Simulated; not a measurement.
# LaFeGe: the effect of target pressure

LaFeGe:

```
La Ge Fe
1.0
     4.23181    0.00000    0.00000
    -2.11590    3.66485    0.00000
     0.00000    0.00000    4.28578
La Ge Fe
1 1 1
Direct
  0.00000 0.00000 0.00000
  0.66667 0.33333 0.50000
  0.33333 0.66667 0.50000
```

The cell comes from a database or a generator and needn't be the stable form of this composition.

Alike in all runs:

| Quantity | Value |
| --- | --- |
| Program | unnamed code |
| Task | relaxation of cell and atoms |
| Functional | PBE |
| Potentials or basis | built-in PAW |
| Cutoff | 420 eV (not typed: the program's choice for these potentials) |
| k mesh | 7 × 7 × 6 |
| Occupations | fermi-dirac, width 0.05 eV |
| Spin | collinear spin, ferromagnetic start |
| Starting moments | [0.0, 0.0, 3.0] μB |

Each run relaxes the cell or the atoms first.

Q: One run gave: relaxed volume 18.02 Å³/atom; moment 1.10 μB. Which target pressure did it use?
A. 0 GPa
B. 30 GPa
C. 10 GPa
D. 2 GPa
E. 20 GPa

A: E.

```csv
target pressure,relaxed volume (Å³/atom),moment (μB)
0 GPa,22.04,2.10
2 GPa,21.40,1.90
5 GPa,20.56,1.62
10 GPa,19.52,1.40
20 GPa,18.02,1.10
30 GPa,16.84,0.95
```

Caveats: the plane-wave basis is chosen anew once the cell has moved, so the energies of steps on either side of that aren't comparable; the volume moved by over 15 % (some runs).

Run times: 6 timed runs behind this (PBE cell relaxation; inputs of 3 atoms) took 53 s to 2.1 min of wall time each (median 95 s), on 2 threads of Intel Xeon Platinum 8488C (Sapphire Rapids). Launch command: `dft run input.yaml --threads 2 --pin off --max-ram 5632MiB --backend cpu --events-out ev --progress --plain --runs-dir out`. The hosts were shared with other jobs. The program was a development build.
